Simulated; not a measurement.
**SnO: guest atoms put in**

The task, for SnO: test it as a host for Cu.

Method: DFT r2SCAN, scalar-relativistic, plane waves, PAW.

1 further run of the same task is left out (set aside as unsound or not needed).

## (1) The system as given

The structure is tetragonal, space group P4/nmm (No. 129). Conventional cell: a = 3.808 Å, b = 3.808 Å, c = 4.935 Å, α = 90.00°, β = 90.00°, γ = 90.00°. Sn (site symmetry 4mm) is surrounded by 4 O at 2.22 Å. Around O (site symmetry -4m2) lie 4 Sn at 2.22 Å.

As a file:

```xyz
4
Lattice="3.8069 0.0000 0.0000 0.0000 4.9348 0.0000 0.0000 0.0000 3.8086" Properties=species:S:1:pos:R:3 pbc="T T T"
Sn    0.0000    1.1473    1.4286
Sn    1.9034    3.7874   -0.4757
O     0.0000    4.9352    3.3321
O     1.9034   -0.0005    1.4278
```

It goes back to an entry of the Materials Project, which need not be the stable form.

It is the result of an earlier relaxation at this level (volume 17.89 Å³/atom; gap on the mesh: 0.36 eV).

Its energy, with the smearing taken to zero, is -13214.6923 eV for the 4-atom cell on a 8×6×8 mesh; differences below count from it.

## (2) Case: 2 Cu put on empty site 1 in one host cell


The cell holds 2 Sn, 2 O, 2 Cu: a = 3.807 Å, b = 4.935 Å, c = 3.809 Å, α = 90.00°, β = 90.00°, γ = 90.00°.

## (3) Quick check of gap, pressure and forces

The input, input.yaml:

```yaml
crystal:
  lattice:
    - [3.8068917455, 0.0, 0.0]
    - [0.0, 4.9347796806, 0.0]
    - [0.0, 0.0, 3.8086140511]
  atoms:
    - { symbol: Sn, position: [0.0, 0.232499553, 0.3751027281] }
    - { symbol: Sn, position: [0.5, 0.767500447, 0.8751027281] }
    - { symbol: O, position: [0.0, 9.292e-05, 0.8748982719] }
    - { symbol: O, position: [0.5, 0.99990708, 0.3748982719] }
    - { symbol: Cu, position: [0.0, 0.7222222222, 0.3751027281], spin: 1.0 }
    - { symbol: Cu, position: [0.5, 0.2777777778, 0.8751027281], spin: 1.0 }
basis:
  ecutwfc: 500
kpoints:
  mp_grid: { grid: [6, 4, 6] }
hamiltonian:
  xc: r2scan
scf:
  occupations: { method: gaussian, width: 0.1 }
  lower_state_search: "off"
output:
  forces: true
  stress: true
  eigenvalues: true
  populations: true
magnetization:
  spin_polarized: true
```

On the command line:

```bash
dft run input.yaml --threads 2 --pin off --max-ram 5120MiB --backend cpu --events-out ev --progress --plain --runs-dir out
```

What it wrote:

```text
Warning: RAYON_NUM_THREADS=2 ignored (pool sized by the plan → 2); use --threads N
Engine: dft, x86_64-unknown-linux-gnu
Pseudopotentials: kind: paw
Pseudopotential: Sn, paw, valence charge 14, recommended cutoff 500 eV (meta_gga), Sn.paw
Pseudopotential: O, paw, valence charge 6, recommended cutoff 500 eV (meta_gga), O.paw
Pseudopotential: Cu, paw, valence charge 19, recommended cutoff 500 eV (meta_gga), Cu.paw
Functional definition: r2SCAN
  parameter k0 = 0.174
  parameter k1 = 0.065
  parameter a1 = 4.9479
  exchange = r2scan_x(k0 = k0, k1 = k1, a1 = a1)
  correlation = r2scan_c
Crystal: 6 atoms, lattice volume = 71.549 Å³
Basis set: ecut = 500 eV, 1817 PW (Γ), exchange–correlation on 120×144×120 points (64 copies of the dense FFT grid, shifted against one another)
Bands: 48, of which v1, the nominal top of the filled ones, is band 39 counted from 1 (38 counted from 0)
Symmetry: 4 space group operations
Space group: Pmn21 (ITA 31), of the structure as read, at distance tolerance 4.2e-5 Å
Magnetic group: BNS 31.123 (UNI 221), of the structure as read, at distance tolerance 4.2e-5 Å
k-points: 48 of 144 (time reversal used)
Non-local potential: Sn, projectors of the file, l = 0: 2, l = 1: 2, l = 2: 2, l = 3: 2
Non-local potential: O, projectors of the file, l = 0: 2, l = 1: 2, l = 2: 1
Non-local potential: Cu, projectors of the file, l = 0: 3, l = 1: 2, l = 2: 3, l = 3: 1
PAW form: soft (Blöchl's): semilocal exchange-correlation on the pseudo side does not see the compensation charge
PAW frozen core: Sn, regenerated for the run's functional (the file was generated under x = pbe(κ = 0.804, μ = 0.2195149727645171), c = pbe(β = 0.06672455060314922))
PAW frozen core: O, regenerated for the run's functional (the file was generated under x = pbe(κ = 0.804, μ = 0.2195149727645171), c = pbe(β = 0.06672455060314922))
PAW frozen core: Cu, regenerated for the run's functional (the file was generated under x = pbe(κ = 0.804, μ = 0.2195149727645171), c = pbe(β = 0.06672455060314922))
PAW one-centre angular grid: Sn, 590 points (default); XC on 249 of its mesh's 2787 points in the sphere
PAW one-centre angular grid: O, 302 points (default); XC on 160 Gauss nodes
PAW one-centre angular grid: Cu, 590 points (default); XC on 160 Gauss nodes
Initial density: superposition of atomic densities (chi_scale 0.1, normalization cell, long waves kept (reshape's long-wave potential 0.26 eV rms))
Starting moments: Σ|m| = 2 μB on 2 of 6 sites
Initial wavefunctions: pseudopotential atomic-orbital guess
Functional: x = r2scan, c = r2scan; τ floored in thin density (d = 2e-4 eV/Å³)
SCF iter   1: F=-26462.722919 eV  HF=-26472.226056 eV  |F-HF|=9.50e0  |Δ(HF+E_count)|=         —  Δρ=9.02e-2 (↑7.44e-2 ↓9.02e-2)  dr2=1.16e1  dr2_τ=3.63e-2  dr2_m=3.32e0  M=0.258 μB ∫|m|=0.314 μB  β_m=0.30  ethr=3.10e-3  ⟨swp⟩=7.3  Hψ=18359  notcnv=0  defer=23
preconditioner: auto → Kerker (q_TF=auto, 2.768 Å⁻¹)  [metal: Δε(μ)=0.022 eV  Ē_g=17.203 eV  σ=0.100 eV  W_gap=0.12  n_scr=28 (ndim 8)  ℏωp=34.6 eV  f_vac=0.000  D(μ)=2.56/eV (n_scr^D=18)]
spin=Collinear: Kerker preconditioning applied to the charge; magnetization (m = ρ↑ − ρ↓) channel mixes plain (no charge-response kernel on spin).
SCF iter   2: F=-26467.328238 eV  HF=-26471.241210 eV  |F-HF|=3.91e0  |Δ(HF+E_count)|=   9.85e-1  Δρ=5.93e-2 (↑5.93e-2 ↓5.61e-2)  dr2=5.53e0  dr2_τ=2.16e-2  dr2_m=1.80e0  M=0.209 μB ∫|m|=0.251 μB  β_m=0.30  ethr=3.10e-3  ⟨swp⟩=2.2  Hψ=6872  notcnv=0  defer=226  κ⁻¹=1.0e0(r=1)
SCF iter   3: F=-26469.811663 eV  HF=-26470.744527 eV  |F-HF|=9.33e-1  |Δ(HF+E_count)|=   4.97e-1  Δρ=4.31e-2 (↑4.31e-2 ↓3.99e-2)  dr2=1.72e0  dr2_τ=1.51e-2  dr2_m=1.00e0  M=0.135 μB ∫|m|=0.185 μB  β_m=0.30  ethr=3.10e-3  ⟨swp⟩=2.8  Hψ=7454  notcnv=0  defer=215  κ⁻¹=5.1e-2(r=2)
SCF iter   4: F=-26470.620099 eV  HF=-26470.574881 eV  |F-HF|=4.52e-2  |Δ(HF+E_count)|=   1.70e-1  Δρ=3.19e-2 (↑3.19e-2 ↓2.87e-2)  dr2=2.02e-1  dr2_τ=7.61e-3  dr2_m=5.53e-1  M=0.080 μB ∫|m|=0.154 μB  β_m=0.30  ethr=2.21e-3  ⟨swp⟩=3.3  Hψ=9117  notcnv=0  defer=255  κ⁻¹=1.3e-2(r=3)
SCF iter   5: F=-26470.675877 eV  HF=-26470.622215 eV  |F-HF|=5.37e-2  |Δ(HF+E_count)|=   4.73e-2  Δρ=2.29e-2 (↑2.29e-2 ↓2.17e-2)  dr2=5.60e-2  dr2_τ=2.67e-3  dr2_m=3.10e-1  M=0.044 μB ∫|m|=0.120 μB  β_m=0.30  ethr=2.59e-4  ⟨swp⟩=2.0  Hψ=7559  notcnv=0  defer=270  κ⁻¹=1.0e-3(r=4)
SCF iter   6: F=-26470.683789 eV  HF=-26470.665822 eV  |F-HF|=1.80e-2  |Δ(HF+E_count)|=   4.36e-2  Δρ=1.74e-2 (↑1.56e-2 ↓1.74e-2)  dr2=1.51e-2  dr2_τ=1.24e-3  dr2_m=1.74e-1  M=0.026 μB ∫|m|=0.094 μB  β_m=0.30  ethr=7.18e-5  ⟨swp⟩=2.0  Hψ=8289  notcnv=0  defer=270  κ⁻¹=7.6e-5(r=5)
SCF iter   7: F=-26470.690650 eV  HF=-26470.677395 eV  |F-HF|=1.33e-2  |Δ(HF+E_count)|=   1.16e-2  Δρ=1.32e-2 (↑1.12e-2 ↓1.32e-2)  dr2=3.70e-3  dr2_τ=6.68e-4  dr2_m=9.69e-2  M=0.019 μB ∫|m|=0.074 μB  β_m=0.30  ethr=1.94e-5  ⟨swp⟩=2.0  Hψ=7755  notcnv=0  defer=270  κ⁻¹=2.7e-5(r=6)
SCF iter   8: F=-26470.693052 eV  HF=-26470.685640 eV  |F-HF|=7.41e-3  |Δ(HF+E_count)|=   8.24e-3  Δρ=9.30e-3 (↑8.92e-3 ↓9.30e-3)  dr2=5.61e-4  dr2_τ=3.40e-4  dr2_m=5.43e-2  M=0.011 μB ∫|m|=0.060 μB  β_m=0.32  ethr=4.74e-6  ⟨swp⟩=2.0  Hψ=7820  notcnv=0  defer=270
Mixer restart at iter 8: flushing history
spin-set hold released at iteration 8 (site moments contracting): the magnetisation degrees of freedom join the quasi-Newton model from the next iteration; the mixer history was flushed
SCF iter   9: F=-26470.693820 eV  HF=-26470.689680 eV  |F-HF|=4.14e-3  |Δ(HF+E_count)|=   4.04e-3  Δρ=6.78e-3 (↑6.57e-3 ↓6.78e-3)  dr2=3.03e-4  dr2_τ=1.82e-4  dr2_m=2.91e-2  M=0.007 μB ∫|m|=0.048 μB  β_m=0.37  ethr=7.19e-7  ⟨swp⟩=2.1  Hψ=6976  notcnv=0  defer=270  κ⁻¹=1.0e0(r=1)
[... 4 lines left out ...]
SCF iter  14: F=-26470.694902 eV  HF=-26470.694900 eV  |F-HF|=2.11e-6  |Δ(HF+E_count)|=   5.07e-6  Δρ=3.97e-5 (↑3.97e-5 ↓2.45e-5)  dr2=1.22e-6  dr2_τ=4.25e-9  dr2_m=1.15e-7  M=-0.000 μB ∫|m|=0.001 μB  β_m=0.37  ethr=2.78e-9  ⟨swp⟩=2.1  Hψ=7028  notcnv=0  defer=269  κ⁻¹=1.7e-6(r=6)
SCF iter  15: F=-26470.694902 eV  HF=-26470.694903 eV  |F-HF|=3.25e-7  |Δ(HF+E_count)|=   2.68e-6  Δρ=1.97e-5 (↑1.97e-5 ↓1.58e-5)  dr2=6.01e-7  dr2_τ=1.17e-9  dr2_m=1.00e-8  M=0.000 μB ∫|m|=0.000 μB  β_m=0.30  ethr=1.57e-9  ⟨swp⟩=2.0  Hψ=7558  notcnv=0  defer=269  κ⁻¹=9.8e-8(r=7)
SCF iter  16: F=-26470.694902 eV  HF=-26470.694902 eV  |F-HF|=4.92e-9  |Δ(HF+E_count)|=   1.60e-7  Δρ=6.36e-6 (↑6.36e-6 ↓6.35e-6)  dr2=1.03e-7  dr2_τ=4.08e-10  dr2_m=1.41e-9  M=-0.000 μB ∫|m|=0.000 μB  β_m=0.35  ethr=7.71e-10  ⟨swp⟩=1.8  Hψ=4908  notcnv=0  defer=269  κ⁻¹=9.8e-8(r=8)
iter 17 did not close the SCF: its close was put off for a magnetic moment that had not settled (scf_convergence_deferred on its scf_iter line)
SCF iter  17: F=-26470.694902 eV  HF=-26470.694902 eV  |F-HF|=3.09e-8  |Δ(HF+E_count)|=   3.29e-8  Δρ=5.55e-6 (↑4.91e-6 ↓5.55e-6)  dr2=3.18e-8  dr2_τ=8.44e-11  dr2_m=3.76e-10  M=0.000 μB ∫|m|=0.000 μB  β_m=0.41  ethr=1.28e-10  ⟨swp⟩=10.9  Hψ=19267  notcnv=0  κ⁻¹=2.2e-8(r=8)
iter 18 did not close the SCF: its close was put off for a magnetic moment that had not settled (scf_convergence_deferred on its scf_iter line)
SCF iter  18: F=-26470.694902 eV  HF=-26470.694902 eV  |F-HF|=4.45e-9  |Δ(HF+E_count)|=   3.34e-8  Δρ=2.69e-6 (↑1.68e-6 ↓2.69e-6)  dr2=8.43e-9  dr2_τ=1.67e-11  dr2_m=4.15e-10  M=0.000 μB ∫|m|=0.000 μB  β_m=0.41  ethr=4.08e-11  ⟨swp⟩=1.9  Hψ=13501  notcnv=0  κ⁻¹=6.7e-6(r=8)
iter 19 did not close the SCF: its close was put off for a magnetic moment that had not settled (scf_convergence_deferred on its scf_iter line)
SCF iter  19: F=-26470.694902 eV  HF=-26470.694902 eV  |F-HF|=1.74e-9  |Δ(HF+E_count)|=   6.92e-9  Δρ=1.24e-6 (↑1.03e-6 ↓1.24e-6)  dr2=3.92e-9  dr2_τ=4.46e-12  dr2_m=1.32e-10  M=0.000 μB ∫|m|=0.000 μB  β_m=0.48  ethr=1.08e-11  ⟨swp⟩=1.6  Hψ=12567  notcnv=0  κ⁻¹=2.2e-6(r=8)
SCF iter  20: F=-26470.694902 eV  HF=-26470.694902 eV  |F-HF|=4.00e-10  |Δ(HF+E_count)|=  9.46e-11  Δρ=1.29e-6 (↑1.23e-6 ↓1.29e-6)  dr2=2.50e-9  dr2_τ=4.06e-12  dr2_m=1.39e-11  M=0.000 μB ∫|m|=0.000 μB  ethr=5.03e-12  ⟨swp⟩=1.0  Hψ=12078  notcnv=0
WARN: the starting moments were not kept: the SCF closed with an absolute magnetisation of 9.7e-6 μB, where they sum to 2 μB in size (2 sites). That is at most 0.1 of that sum. Measured as dr2_m measures the in/out step, that magnetisation stands 1.0e-11 eV from none, at or under the dr2_threshold of 1.0e-7 eV: it is no larger than a step whose dr2_m would equal this threshold. The system may hold no moment; this SCF shows only that its start led to no more than that. To try another start: raise the starting moments (crystal.atoms[].spin, magnetization.per_species, magnetization.initial_magnetization, or on a non-collinear deck that types none of these the spinor_matrix: blocks that start its atoms; where the total moment is fixed, keep their sum and leave initial_magnetization as it is; typed ones take the place of any that the run laid by itself, positive ones on a crystal's lanthanoids without a Hubbard term where scf.initial_density.shell_occupations: [] is typed) or, if the notice of its spin-set hold's release reads "site moments contracting" or "site moments show no strong build", lengthen the hold (scf.mixing.spin_hold: { on: { confirm: 4 } }). Each may lead to a state that holds a moment. A second SCF, from the converged charge density, with the starting moments and any scf.initial_density.shell_occupations laid on it anew, would have followed, and was not run: the deck does not ask for one (magnetization.retry_lost_moments is false, the default). To let it run, set magnetization.retry_lost_moments: true and run the deck again, where that key's refused combinations let it; where memory then withholds it, that run's warning says so.
SCF 1 converged in 20 iterations: F = -26470.694902 eV  dr2 = 2.50e-9
this state was not tested for a lower state beside it, because the mixer in use, unlike msr1, does not test its closes by its own steps (another_mixer; see scf.mixing.algorithm and scf.lower_state_search)
SCF converged after 20 iterations
Magnetization: 0.0000 μB (39.0000 up, 39.0000 down)
Absolute magnetization: 0.0000 μB (∫|ρ↑−ρ↓|, with the PAW one-centre terms)
Spin contamination: 0.0000 ħ² per cell (⟨S²⟩ above its minimum at these occupations)
Per-site moments (μB) at R_I (Å): [(2.0531659217071469e-7, 0.916710471531798), (2.0531659176722345e-7, 0.9167104715317977), (8.10128000510446e-7, 0.916710471531798), (8.101280004314288e-7, 0.9167104715317977), (3.2010549523148726e-7, 0.9674744206169644), (3.2010549534081116e-7, 0.9674744206169644)]
Free energy (F): -26470.694902 eV
Harris-Foulkes:  -26470.694902 eV  (|F-HF|=4.00e-10)
Internal energy: -26470.687808 eV  (E = F + TS)
E sigma→0 (E₀):  -26470.691355 eV
Entropy (-TS):   -0.007095 eV (-1.182 meV/atom)
Fermi energy:    17.579287 eV
--- Per-component energies (eV) ---
  E_band       = -755.735317
  E_kinetic    = 1349.394536
  E_local      = -10799.361807  (includes V_loc(G=0)·N_el)
  E_nonlocal   = 843.437149
  E_hartree    = 5153.090111
  E_xc         = -1068.423047
  E_vxc        = -675.533342  (∫ρ·V_xc dr)
  E_paw        = -12017.519510  (= ΣΔE_a)
  E_vpaw       = -1824.030896  (= ΣTr[D̂ρ^β])
  E_aug_tail   = 0.002158  (compensation charges beyond the density's cutoff)
  E_vtau       = 44.182427  (kinetic-family band-sum trace: ∫τ·v_τ [+ j·A + Jᵃ·Aᵃ] dr)
  E_ewald      = -9932.111939
  E_core_change = 0.804542  (= ΣΔE_core)
  E_smearing   = -0.007095  (= −TS)
  E_closure    = 0.000000  (closes the sum)
  Σ components = -26470.694902   (vs F -26470.694902, Δ=0.00e0)
--- Forces (eV/Å), atoms counted from 1 ---
  atom   1  Sn     0.00000000     2.26981366    -0.00246084
  atom   2  Sn     0.00000000    -2.26981366    -0.00246084
  atom   3  O      0.00000000     0.00141661     0.00223184
  atom   4  O      0.00000000    -0.00141661     0.00223184
  atom   5  Cu     0.00000000    -1.38066590     0.00022867
  atom   6  Cu     0.00000000     1.38066590     0.00022867
  max |Σ_I F_I| component: 6.66e-7 eV/Å
--- Stress (GPa, compression-positive) ---
       36.931082       0.000000       0.000000
        0.000000      42.211631       0.000000
        0.000000       0.000000      36.938854
  P = ⅓ Tr σ = 38.6939 GPa (386.939 kbar)
--- Band table (eV; the first three rows and the last of 96) ---
  k-point 0 ↑: bands = ["-100.1013", "-100.1012", "-56.0487", "-56.0477", "-55.9223", "-55.9220", "-55.9217", "-55.9213", "-6.8435", "-6.3485", "-6.1885", "-6.1338", "-6.1337", "-6.1196", "-6.1152", "-6.0522", "-6.0084", "-5.9852", "-5.9851", "-3.1676", "6.7381", "7.4246", "8.2593", "8.2616", "10.8086", "11.5829", "11.5867", "12.5944", "13.1166", "13.2400", "13.2728", "13.3168", "13.3185", "13.4720", "13.7758", "13.7789", "14.4678", "16.6113", "16.6573", "18.2550", "19.7358", "19.7430", "20.2623", "20.2688", "20.4463", "23.5984", "25.6903", "28.4081"]
  k-point 1 ↑: bands = ["-100.1013", "-100.1012", "-56.0486", "-56.0477", "-55.9224", "-55.9219", "-55.9218", "-55.9214", "-6.8361", "-6.4892", "-6.1776", "-6.1286", "-6.1236", "-6.1164", "-6.1035", "-6.0858", "-6.0542", "-5.9922", "-5.6254", "-3.3063", "6.7362", "7.5266", "8.3012", "8.4329", "10.5154", "11.2615", "11.2689", "12.3901", "13.0980", "13.1232", "13.1347", "13.2519", "13.4751", "13.6480", "13.6657", "13.8843", "14.3438", "16.4777", "17.6186", "17.9848", "18.9700", "19.6406", "20.0287", "20.7515", "21.5465", "24.8918", "26.5371", "26.8721"]
  k-point 2 ↑: bands = ["-100.1013", "-100.1012", "-56.0484", "-56.0479", "-55.9224", "-55.9221", "-55.9218", "-55.9215", "-6.8150", "-6.6618", "-6.1541", "-6.1200", "-6.1182", "-6.1076", "-6.0914", "-6.0660", "-6.0524", "-6.0113", "-5.0407", "-3.7221", "6.7923", "7.5313", "8.6535", "8.9239", "9.8867", "10.5200", "10.9495", "11.9002", "12.9669", "12.9750", "13.1134", "13.3741", "13.5020", "13.5319", "13.8650", "13.9842", "14.1419", "15.0126", "18.4942", "18.9037", "19.3431", "19.5629", "20.8716", "22.0295", "22.2678", "24.3828", "25.0044", "26.7368"]
  k-point 47 ↓: bands = ["-100.1013", "-100.1013", "-56.0484", "-56.0484", "-55.9224", "-55.9224", "-55.9217", "-55.9217", "-6.8178", "-6.8178", "-6.1371", "-6.1371", "-6.0746", "-6.0746", "-6.0421", "-6.0421", "-6.0198", "-6.0198", "-4.0509", "-4.0509", "5.5734", "5.5734", "9.0950", "9.0950", "10.6749", "10.6749", "12.1168", "12.1168", "12.6771", "12.6771", "13.2366", "13.2366", "13.5154", "13.5154", "14.1096", "14.1096", "14.4660", "14.4660", "18.0511", "18.0511", "18.5420", "18.5420", "20.2032", "20.2032", "24.9633", "24.9633", "27.6574", "27.6574"]
--- Löwdin populations: 6 sites ---
  site symbol       q [e]    m [muB]
     0     Sn     13.5293     0.0000
     1     Sn     13.5293     0.0000
     2      O      6.8674     0.0000
     3      O      6.8674     0.0000
     4     Cu     18.4221     0.0000
     5     Cu     18.4221     0.0000
  spilling = 0.004649 (of n_electrons = 78.000000)
```

Run time: 61 s. Hardware: 2 threads of Intel Xeon 6975P-C (Granite Rapids), shared host.

The SCF converged, but the job hit its time limit in the analysis after it, so its record is incomplete and it isn't used below.

## (4) Case: 1 Cu put on empty site 1 in a repeat of 4 host cells


The cell holds 8 Sn, 8 O, 1 Cu: a = 7.614 Å, b = 4.935 Å, c = 7.617 Å, α = 90.00°, β = 90.00°, γ = 90.00°.

(Continued in part 2 of 2.)
